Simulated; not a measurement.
# Cl3H4InOSi: a spread of methods and bases

Aim: run Cl3H4InOSi under a spread of inputs, and see what each costs and gives.

Computed with an electronic-structure code, Gaussian basis. Level: the settings change from run to run.

### 1 The relaxed structure

The geometry comes from an earlier relaxation with PBE0-D4 in a triple-zeta def2 set; it is a stationary point, not always the lowest conformer. In takes a core potential in def2 sets; no spin-orbit term is included.

SMILES `[SiH3][OH+][In-]([Cl])([Cl])[Cl]`, 10 atoms, charge 0, spin multiplicity 1.

Atoms are counted from 1 here; the program's logs count them from 0.

Bond lengths: Si1–O2 1.695 Å, Si1–H7 1.481 Å, Si1–H8 1.479 Å, Si1–H9 1.474 Å, O2–In3 2.275 Å, O2–H10 0.964 Å, In3–Cl4 2.319 Å, In3–Cl5 2.325 Å, In3–Cl6 2.309 Å. Angles: O2–Si1–H7 107.2°, O2–Si1–H8 109.5°, O2–Si1–H9 104.2°, H7–Si1–H8 110.6°, H7–Si1–H9 112.4°, H8–Si1–H9 112.5°, Si1–O2–In3 128.5°, Si1–O2–H10 118.4°, In3–O2–H10 107.9°, O2–In3–Cl4 95.7°, O2–In3–Cl5 90.3°, O2–In3–Cl6 102.4°, Cl4–In3–Cl5 119.2°, Cl4–In3–Cl6 118.0°, Cl5–In3–Cl6 119.4°.

### 2 B3LYP5/ANO-RCC-VTZP

File in.yaml:

```yaml
crystal:
  periodic: [false, false, false]
  atoms:
    - {symbol: Si, position_ang: [0.487016, -1.350002, 0.918390]}
    - {symbol: O, position_ang: [0.711213, 0.090770, 0.053453]}
    - {symbol: In, position_ang: [-0.861619, 1.429489, -0.900752]}
    - {symbol: Cl, position_ang: [-2.338193, -0.281516, -1.421298]}
    - {symbol: Cl, position_ang: [0.679801, 2.121428, -2.497897]}
    - {symbol: Cl, position_ang: [-1.417527, 2.853860, 0.828919]}
    - {symbol: H, position_ang: [1.657389, -1.510770, 1.811751]}
    - {symbol: H, position_ang: [0.393556, -2.484437, -0.025629]}
    - {symbol: H, position_ang: [-0.764829, -1.131964, 1.665557]}
    - {symbol: H, position_ang: [1.536392, 0.211840, -0.429594]}
basis:
  gaussian: {orbitals: ANO-RCC-VTZP}
hamiltonian: {xc: {name: B3LYP5}}
output: {forces: true}
```

The run is started by

```sh
$ dft run in.yaml --threads 4 --pin off --events-out ev --progress --plain --max-ram 11315MiB
```

Output (excerpt; [...] marks lines left out):

```text
Functional definition: B3LYP5
  name "B3LYP5"
  cite "Stephens, Devlin, Chabalowski & Frisch, J. Phys. Chem. 98, 11623 (1994) doi:10.1021/j100096a001"
  cite "Becke, Phys. Rev. A 38, 3098 (1988) doi:10.1103/PhysRevA.38.3098"
  cite "Lee, Yang & Parr, Phys. Rev. B 37, 785 (1988) doi:10.1103/PhysRevB.37.785"
  cite "Vosko, Wilk & Nusair, Can. J. Phys. 58, 1200 (1980) doi:10.1139/p80-159"
[...]
2570 factors; their error is unknown
[...]
mean field -207719.13420541 eV, -7633.5373849627 hartree, gradient 5.8e-5 eV, S^2 0.000000; 0 other end points of the search recorded, 0 dependent functions left out
[...]
reference -207719.13455437 eV, -7633.5373977869 hartree; 63, 63 occupied and 227, 227 virtual orbitals, 2570 factors
Total energy: -207719.13455437 eV, -7633.5373977869 hartree
Relativity: scalar
Atom 0 at     0.487016    -1.350002     0.918390 Å, force    -0.023585    -0.357074     0.256235 eV/Å
Atom 1 at     0.711213     0.090770     0.053453 Å, force     0.126842     0.088113    -0.058522 eV/Å
Atom 2 at    -0.861619     1.429489    -0.900752 Å, force    -0.036469     0.057637    -0.034608 eV/Å
Atom 3 at    -2.338193    -0.281516    -1.421298 Å, force    -0.292022    -0.282086    -0.118774 eV/Å
Atom 4 at     0.679801     2.121428    -2.497897 Å, force     0.259940     0.138345    -0.294535 eV/Å
Atom 5 at    -1.417527     2.853860     0.828919 Å, force    -0.106862     0.272745     0.307529 eV/Å
Atom 6 at     1.657389    -1.510770     1.811751 Å, force    -0.067673     0.007592    -0.051580 eV/Å
Atom 7 at     0.393556    -2.484437    -0.025629 Å, force     0.009055     0.065208     0.057718 eV/Å
Atom 8 at    -0.764829    -1.131964     1.665557 Å, force     0.084625    -0.023752    -0.043086 eV/Å
Atom 9 at     1.536392     0.211840    -0.429594 Å, force     0.046149     0.033270    -0.020377 eV/Å
Dipole moment:     0.626486    -0.658378     0.364713 e Å
```

It took 30 s on 4 threads of Arm Neoverse V2, shared host; peak memory 2.1 GiB.

Largest force 0.440 eV/Å, dipole 4.70 D.

### 3 HSE06/def2-mTZVP

This run has finite nuclei.

in.yaml, as its differences from that of step 2:

```diff
@@ -14,4 +14,3 @@
 basis:
-  gaussian: {orbitals: ANO-RCC-VTZP}
-hamiltonian: {xc: {name: B3LYP5}}
-output: {forces: true}
+  gaussian: {orbitals: def2-mTZVP, nuclear_model: gaussian}
+hamiltonian: {xc: {name: HSE06}}
```

Same command.

Output (excerpt; [...] marks lines left out):

```text
Functional definition: HSE06
  name "HSE06"
  cite "Heyd, Scuseria & Ernzerhof, J. Chem. Phys. 118, 8207 (2003) doi:10.1063/1.1564060"
  cite "Krukau, Vydrov, Izmaylov & Scuseria, J. Chem. Phys. 125, 224106 (2006) doi:10.1063/1.2404663"
  cite "Heyd & Scuseria, J. Chem. Phys. 120, 7274 (2004) doi:10.1063/1.1668634"
  cite "Ernzerhof & Perdew, J. Chem. Phys. 109, 3313 (1998) doi:10.1063/1.476928"
  cite "Perdew, Burke & Ernzerhof, Phys. Rev. Lett. 77, 3865 (1996) doi:10.1103/PhysRevLett.77.3865"
  parent pbe
[...]
  # The whole range is PBE's own exchange, as in plane waves. The composition of these papers is wPBEh.
[...]
1529 factors; integrals over basis functions are off by at most 9.5e-4 eV
136 factors; integrals over basis functions are off by at most 3.1e-7 eV
[...]
mean field -52719.99168365 eV, -1937.4239594802 hartree, gradient 3.3e-5 eV, S^2 0.000000; 0 other end points of the search recorded, 0 dependent functions left out
reference -52719.99174643 eV, -1937.4239617875 hartree; 49, 49 occupied and 111, 111 virtual orbitals, 1529 factors
Total energy: -52719.99174643 eV, -1937.4239617875 hartree
```

It took 3.5 s on 4 threads of Arm Neoverse V2, shared host; peak memory 0.54 GiB.

### 4 r2SCAN/def2-SVPD

This run has multiplicity 3, atoms shaken by 0.15 Å, high accuracy.

File in.yaml:

```yaml
crystal:
  periodic: [false, false, false]
  atoms:
    - {symbol: Si, position_ang: [0.506205, -1.515205, 0.997577]}
    - {symbol: O, position_ang: [0.622057, 0.199113, 0.103025]}
    - {symbol: In, position_ang: [-0.967729, 1.729540, -0.843886]}
    - {symbol: Cl, position_ang: [-2.459613, -0.304435, -1.420154]}
    - {symbol: Cl, position_ang: [0.698033, 2.082674, -2.655062]}
    - {symbol: Cl, position_ang: [-1.380402, 2.940136, 0.786513]}
    - {symbol: H, position_ang: [1.495668, -1.312791, 2.094730]}
    - {symbol: H, position_ang: [0.496961, -2.703480, -0.009899]}
    - {symbol: H, position_ang: [-1.041097, -0.715164, 1.558144]}
    - {symbol: H, position_ang: [1.489585, 0.126915, -0.429758]}
basis:
  gaussian: {orbitals: def2-SVPD}
magnetization: {spin_polarized: true, initial_magnetization: 2}
hamiltonian: {xc: {name: r2SCAN}}
accuracy: high
output: {forces: true}
```

The command is unchanged.

Output (excerpt; [...] marks lines left out):

```text
Functional definition: r2SCAN
  name "r2SCAN"
  cite "Furness, Kaplan, Ning, Perdew & Sun, J. Phys. Chem. Lett. 11, 8208 (2020) doi:10.1021/acs.jpclett.0c02405"
  cite "Furness, Kaplan, Ning, Perdew & Sun, J. Phys. Chem. Lett. 11, 9248 (2020) doi:10.1021/acs.jpclett.0c03077"
  parent r2scan
[...]
3865 factors; integrals over basis functions are off by at most 3.4e-9 eV
[...]
mean field -52713.16765098 eV, -1937.1731809052 hartree, gradient 1.7e-8 eV, S^2 2.005367; 10 other end points of the search recorded, 0 dependent functions left out
[...]
reference -52713.16767003 eV, -1937.1731816054 hartree; 50, 48 occupied and 142, 144 virtual orbitals, 3865 factors
Total energy: -52713.16767003 eV, -1937.1731816054 hartree
Atom 0 at     0.506205    -1.515205     0.997577 Å, force    -3.037628     4.106094    -0.508184 eV/Å
Atom 1 at     0.622057     0.199113     0.103025 Å, force     2.350005    -2.758397    -0.537629 eV/Å
Atom 2 at    -0.967729     1.729540    -0.843886 Å, force     1.078574    -3.947427    -4.940373 eV/Å
Atom 3 at    -2.459613    -0.304435    -1.420154 Å, force    -0.524724    -0.941384    -0.151899 eV/Å
Atom 4 at     0.698033     2.082674    -2.655062 Å, force     1.041841     0.156287    -0.927970 eV/Å
Atom 5 at    -1.380402     2.940136     0.786513 Å, force    -1.395322     4.466285     6.193611 eV/Å
Atom 6 at     1.495668    -1.312791     2.094730 Å, force     0.111175    -0.606634    -0.232328 eV/Å
Atom 7 at     0.496961    -2.703480    -0.009899 Å, force     0.104653     0.886582     0.896905 eV/Å
Atom 8 at    -1.041097    -0.715164     1.558144 Å, force     2.026345    -2.021208    -0.613785 eV/Å
Atom 9 at     1.489585     0.126915    -0.429758 Å, force    -1.754919     0.659804     0.821652 eV/Å
Dipole moment:     0.582568    -0.897845     0.313632 e Å
```

It took 3.1 min on 4 threads of Arm Neoverse V2, shared host; peak memory 1.6 GiB.

Largest force 7.762 eV/Å, dipole 5.36 D, ⟨S²⟩ 2.005.

### 5 B3LYP5/x2c-TZVPPall

This run has charge -1, multiplicity 2, finite nuclei.

File in.yaml:

```yaml
crystal:
  periodic: [false, false, false]
  atoms:
    - {symbol: Si, position_ang: [0.487016, -1.350002, 0.918390]}
    - {symbol: O, position_ang: [0.711213, 0.090770, 0.053453]}
    - {symbol: In, position_ang: [-0.861619, 1.429489, -0.900752]}
    - {symbol: Cl, position_ang: [-2.338193, -0.281516, -1.421298]}
    - {symbol: Cl, position_ang: [0.679801, 2.121428, -2.497897]}
    - {symbol: Cl, position_ang: [-1.417527, 2.853860, 0.828919]}
    - {symbol: H, position_ang: [1.657389, -1.510770, 1.811751]}
    - {symbol: H, position_ang: [0.393556, -2.484437, -0.025629]}
    - {symbol: H, position_ang: [-0.764829, -1.131964, 1.665557]}
    - {symbol: H, position_ang: [1.536392, 0.211840, -0.429594]}
basis:
  gaussian: {orbitals: x2c-TZVPPall, nuclear_model: gaussian}
total_charge: -1
magnetization: {spin_polarized: true, initial_magnetization: 1}
hamiltonian: {xc: {name: B3LYP5}}
```

Launched as before.

Output (excerpt; [...] marks lines left out):

```text
Functional definition: B3LYP5
  name "B3LYP5"
  cite "Stephens, Devlin, Chabalowski & Frisch, J. Phys. Chem. 98, 11623 (1994) doi:10.1021/j100096a001"
  cite "Becke, Phys. Rev. A 38, 3098 (1988) doi:10.1103/PhysRevA.38.3098"
  cite "Lee, Yang & Parr, Phys. Rev. B 37, 785 (1988) doi:10.1103/PhysRevB.37.785"
  cite "Vosko, Wilk & Nusair, Can. J. Phys. 58, 1200 (1980) doi:10.1139/p80-159"
[...]
2235 factors; their error is unknown
[...]
mean field -207719.02266730 eV, -7633.5332860128 hartree, gradient 4.0e-5 eV, S^2 0.751140; 1 other end points of the search recorded, 0 dependent functions left out
reference -207719.02300100 eV, -7633.5332982759 hartree; 64, 63 occupied and 251, 252 virtual orbitals, 2235 factors
Total energy: -207719.02300100 eV, -7633.5332982759 hartree
Relativity: scalar
```

It took 28 s on 4 threads of Arm Neoverse V2, shared host; peak memory 2.3 GiB.

⟨S²⟩ 0.751.

### 6 r2SCAN/def2-TZVPD

in.yaml, as its differences from that of step 5:

```diff
@@ -14,5 +14,4 @@
 basis:
-  gaussian: {orbitals: x2c-TZVPPall, nuclear_model: gaussian}
-total_charge: -1
-magnetization: {spin_polarized: true, initial_magnetization: 1}
-hamiltonian: {xc: {name: B3LYP5}}
+  gaussian: {orbitals: def2-TZVPD}
+hamiltonian: {xc: {name: r2SCAN}}
+output: {forces: true}
```

Same command.

Output (excerpt; [...] marks lines left out):

```text
Functional definition: r2SCAN
  name "r2SCAN"
  cite "Furness, Kaplan, Ning, Perdew & Sun, J. Phys. Chem. Lett. 11, 8208 (2020) doi:10.1021/acs.jpclett.0c02405"
  cite "Furness, Kaplan, Ning, Perdew & Sun, J. Phys. Chem. Lett. 11, 9248 (2020) doi:10.1021/acs.jpclett.0c03077"
  parent r2scan
[...]
1934 factors; their error is unknown
[...]
mean field -52737.76025104 eV, -1938.0769422879 hartree, gradient 1.7e-5 eV, S^2 0.000000; 0 other end points of the search recorded, 0 dependent functions left out
[...]
reference -52737.76028518 eV, -1938.0769435424 hartree; 49, 49 occupied and 264, 264 virtual orbitals, 1934 factors
Total energy: -52737.76028518 eV, -1938.0769435424 hartree
Atom 0 at     0.487016    -1.350002     0.918390 Å, force    -0.006946    -0.062148     0.034726 eV/Å
Atom 1 at     0.711213     0.090770     0.053453 Å, force    -0.132350     0.022502     0.076066 eV/Å
Atom 2 at    -0.861619     1.429489    -0.900752 Å, force     0.022799    -0.019785     0.007329 eV/Å
Atom 3 at    -2.338193    -0.281516    -1.421298 Å, force    -0.059756    -0.068596    -0.021102 eV/Å
Atom 4 at     0.679801     2.121428    -2.497897 Å, force     0.059215     0.031397    -0.061597 eV/Å
Atom 5 at    -1.417527     2.853860     0.828919 Å, force    -0.020513     0.057537     0.069329 eV/Å
Atom 6 at     1.657389    -1.510770     1.811751 Å, force    -0.020415     0.000055    -0.012489 eV/Å
Atom 7 at     0.393556    -2.484437    -0.025629 Å, force    -0.001296     0.009650     0.017758 eV/Å
Atom 8 at    -0.764829    -1.131964     1.665557 Å, force     0.017057    -0.002927    -0.010970 eV/Å
Atom 9 at     1.536392     0.211840    -0.429594 Å, force     0.142206     0.032315    -0.099049 eV/Å
Dipole moment:     0.616878    -0.634018     0.349554 e Å
```

Wall time 12 s (4 threads of Arm Neoverse V2, shared host); peak memory 0.73 GiB.

Largest force 0.176 eV/Å, dipole 4.57 D.

### 7 revPBE0/def2-SVPD

Options: density fitting with def2-universal-jkfit, finite nuclei, a point charge of 0.50 e beside it, D4 dispersion, the search for lower states set to full.

in.yaml, as its differences from that of step 6:

```diff
@@ -14,4 +14,5 @@
 basis:
-  gaussian: {orbitals: def2-TZVPD}
-hamiltonian: {xc: {name: r2SCAN}}
+  gaussian: {orbitals: def2-SVPD, fitting: {mean_field: def2-universal-jkfit}, nuclear_model: gaussian, point_charges: [{charge: 0.50, position_ang: [6.303, 0.755, 0.119]}]}
+hamiltonian: {xc: {name: revPBE0}, dispersion: d4}
+scf: {lower_state_search: full}
 output: {forces: true}
```

Same command.

Output (excerpt; [...] marks lines left out):

```text
Functional definition: revPBE0
  name "revPBE0"
  cite "Zhang & Yang, Phys. Rev. Lett. 80, 890 (1998) doi:10.1103/PhysRevLett.80.890"
  cite "Adamo & Barone, J. Chem. Phys. 110, 6158 (1999) doi:10.1063/1.478522"
  cite "Perdew, Burke & Ernzerhof, Phys. Rev. Lett. 77, 3865 (1996) doi:10.1103/PhysRevLett.77.3865"
[...]
879 factors; integrals over basis functions are off by at most 3.4e-1 eV
[...]
mean field -52714.30613788 eV, -1937.2150195272 hartree, gradient 5.3e-5 eV, S^2 0.000000; 0 other end points of the search recorded, 0 dependent functions left out
[...]
reference -52714.30619740 eV, -1937.2150217145 hartree; 49, 49 occupied and 143, 143 virtual orbitals, 879 factors
Total energy: -52715.03501746 eV, -1937.2418053575 hartree
Atom 0 at     0.487016    -1.350002     0.918390 Å, force    -0.334466    -0.738665     0.424684 eV/Å
Atom 1 at     0.711213     0.090770     0.053453 Å, force     0.324242     0.653128    -0.409260 eV/Å
Atom 2 at    -0.861619     1.429489    -0.900752 Å, force    -0.177020    -0.022178     0.022396 eV/Å
Atom 3 at    -2.338193    -0.281516    -1.421298 Å, force    -0.279237    -0.406322    -0.100616 eV/Å
Atom 4 at     0.679801     2.121428    -2.497897 Å, force     0.469354     0.143965    -0.369014 eV/Å
Atom 5 at    -1.417527     2.853860     0.828919 Å, force    -0.095437     0.348607     0.440577 eV/Å
Atom 6 at     1.657389    -1.510770     1.811751 Å, force     0.161664     0.012739     0.083701 eV/Å
Atom 7 at     0.393556    -2.484437    -0.025629 Å, force     0.022422    -0.084973    -0.102010 eV/Å
Atom 8 at    -0.764829    -1.131964     1.665557 Å, force    -0.090094     0.033186     0.073965 eV/Å
Atom 9 at     1.536392     0.211840    -0.429594 Å, force    -0.042799     0.035095    -0.060478 eV/Å
Dipole moment:     0.487041    -0.667325     0.359649 e Å
```

Wall time 3.8 s (4 threads of Arm Neoverse V2, shared host); peak memory 0.48 GiB.

Largest force 0.915 eV/Å, dipole 4.33 D.

### 8 B97/STO-3G

Options: atoms shaken by 0.08 Å.

File in.yaml:

```yaml
crystal:
  periodic: [false, false, false]
  atoms:
    - {symbol: Si, position_ang: [0.484521, -1.437993, 0.966811]}
    - {symbol: O, position_ang: [0.672356, 0.055098, 0.089131]}
    - {symbol: In, position_ang: [-0.805903, 1.498975, -0.864535]}
    - {symbol: Cl, position_ang: [-2.282109, -0.536822, -1.356259]}
    - {symbol: Cl, position_ang: [0.730182, 2.011905, -2.597415]}
    - {symbol: Cl, position_ang: [-1.316378, 2.851792, 0.734512]}
    - {symbol: H, position_ang: [1.598525, -1.411140, 1.907635]}
    - {symbol: H, position_ang: [0.418828, -2.379028, 0.066827]}
    - {symbol: H, position_ang: [-0.786984, -1.179332, 1.584350]}
    - {symbol: H, position_ang: [1.447612, 0.148810, -0.440012]}
basis:
  gaussian: {orbitals: STO-3G}
hamiltonian: {xc: {name: B97}}
```

Launched as before.

Output (excerpt; [...] marks lines left out):

```text
Functional definition: B97
  name "B97"
  cite "Becke, J. Chem. Phys. 107, 8554 (1997) doi:10.1063/1.475007"
[...]
      + integral(e_c_pw_opposite_spin*poly(b97_u_opposite, cos0, cos1, cos2))
884 factors; integrals over basis functions are off by at most 3.6e-5 eV
[...]
mean field -201719.47492570 eV, -7413.0539731486 hartree, gradient 3.2e-5 eV, S^2 0.000000; 0 other end points of the search recorded, 0 dependent functions left out
reference -201719.47494273 eV, -7413.0539737743 hartree; 63, 63 occupied and 9, 9 virtual orbitals, 884 factors
Total energy: -201719.47494273 eV, -7413.0539737743 hartree
```

It took 2.4 s on 4 threads of Arm Neoverse V2, shared host; peak memory 0.29 GiB.

### 9 B3LYP5/def2-TZVPD

Options: atoms shaken by 0.03 Å, high accuracy.

File in.yaml:

```yaml
crystal:
  periodic: [false, false, false]
  atoms:
    - {symbol: Si, position_ang: [0.458988, -1.342891, 0.950699]}
    - {symbol: O, position_ang: [0.728242, 0.028399, -0.003443]}
    - {symbol: In, position_ang: [-0.856930, 1.433378, -0.891631]}
    - {symbol: Cl, position_ang: [-2.364124, -0.353049, -1.459298]}
    - {symbol: Cl, position_ang: [0.635402, 2.120906, -2.554971]}
    - {symbol: Cl, position_ang: [-1.468130, 2.866741, 0.806189]}
    - {symbol: H, position_ang: [1.626034, -1.529766, 1.812036]}
    - {symbol: H, position_ang: [0.408264, -2.410079, -0.073183]}
    - {symbol: H, position_ang: [-0.776282, -1.145169, 1.635535]}
    - {symbol: H, position_ang: [1.484422, 0.211509, -0.357754]}
basis:
  gaussian: {orbitals: def2-TZVPD}
hamiltonian: {xc: {name: B3LYP5}}
accuracy: high
output: {forces: true}
```

Same command.

Output (excerpt; [...] marks lines left out):

```text
Functional definition: B3LYP5
  name "B3LYP5"
  cite "Stephens, Devlin, Chabalowski & Frisch, J. Phys. Chem. 98, 11623 (1994) doi:10.1021/j100096a001"
  cite "Becke, Phys. Rev. A 38, 3098 (1988) doi:10.1103/PhysRevA.38.3098"
  cite "Lee, Yang & Parr, Phys. Rev. B 37, 785 (1988) doi:10.1103/PhysRevB.37.785"
  cite "Vosko, Wilk & Nusair, Can. J. Phys. 58, 1200 (1980) doi:10.1139/p80-159"
[...]
5132 factors; integrals over basis functions are off by at most 1.5e-8 eV
[...]
mean field -52732.90025765 eV, -1937.8983408249 hartree, gradient 3.6e-8 eV, S^2 0.000000; 0 other end points of the search recorded, 0 dependent functions left out
[...]
reference -52732.90030713 eV, -1937.8983426433 hartree; 49, 49 occupied and 264, 264 virtual orbitals, 5132 factors
Total energy: -52732.90030713 eV, -1937.8983426433 hartree
Atom 0 at     0.458988    -1.342891     0.950699 Å, force     0.816824    -0.644424    -1.206935 eV/Å
Atom 1 at     0.728242     0.028399    -0.003443 Å, force    -7.371536    -1.085181     3.594050 eV/Å
Atom 2 at    -0.856930     1.433378    -0.891631 Å, force    -0.411258    -0.693930    -0.515230 eV/Å
Atom 3 at    -2.364124    -0.353049    -1.459298 Å, force     0.335678     0.458828     0.167373 eV/Å
Atom 4 at     0.635402     2.120906    -2.554971 Å, force     0.095513     0.082524    -0.083016 eV/Å
Atom 5 at    -1.468130     2.866741     0.806189 Å, force    -0.076663     0.217990     0.312028 eV/Å
Atom 6 at     1.626034    -1.529766     1.812036 Å, force     0.134964     0.045858     0.285332 eV/Å
Atom 7 at     0.408264    -2.410079    -0.073183 Å, force    -0.113211    -0.215822     0.329214 eV/Å
Atom 8 at    -0.776282    -1.145169     1.635535 Å, force    -0.711987     0.208225     0.472553 eV/Å
Atom 9 at     1.484422     0.211509    -0.357754 Å, force     7.301675     1.625934    -3.355369 eV/Å
Dipole moment:     0.650910    -0.552831     0.526964 e Å
```

Wall time 46 s (4 threads of Arm Neoverse V2, shared host); peak memory 3.4 GiB.

Largest force 8.273 eV/Å, dipole 4.82 D.

### 10 All runs side by side

```tsv
level	charge	multiplicity	geometry	functions	energy (eV)	time
B3LYP5/ANO-RCC-VTZP	0	1	relaxed	290	-207719.135	30 s
HSE06/def2-mTZVP	0	1	relaxed	160	-52719.992	3.5 s
r2SCAN/def2-SVPD	0	3	shaken	192	-52713.168	3.1 min
B3LYP5/x2c-TZVPPall	-1	2	relaxed	315	-207719.023	28 s
r2SCAN/def2-TZVPD	0	1	relaxed	313	-52737.760	12 s
revPBE0/def2-SVPD	0	1	relaxed, point charge	192	-52715.035	3.8 s
B97/STO-3G	0	1	shaken	72	-201719.475	2.4 s
B3LYP5/def2-TZVPD	0	1	shaken	313	-52732.900	46 s
```

### 11 Outcome

| quantity | value |
| --- | --- |
| runs | 8 |
| quickest | B97/STO-3G, 2.4 s |
| slowest | r2SCAN/def2-SVPD, 3.1 min |
| spread of total energies, same state and geometry | 154999.1 eV |
| dipole, same state and geometry | 4.57 to 4.70 D |

**Reading.** r2SCAN/def2-SVPD took 78 times as long as B97/STO-3G. The jobs differ in tasks and options as well as level. The totals spread over 154999 eV; they can't be compared across methods or bases. Some of these runs are scalar-relativistic and others not, which shifts the totals of all-electron atoms past neon by several eV an atom and more; core potentials, where a basis has them, take the core out of the total altogether. At the PBE0-D4/def2-TZVP geometry and in the same state, the sound runs without point charges leave forces up to 0.44 eV/Å (B3LYP5/ANO-RCC-VTZP), against 8.3 eV/Å where the atoms were moved.
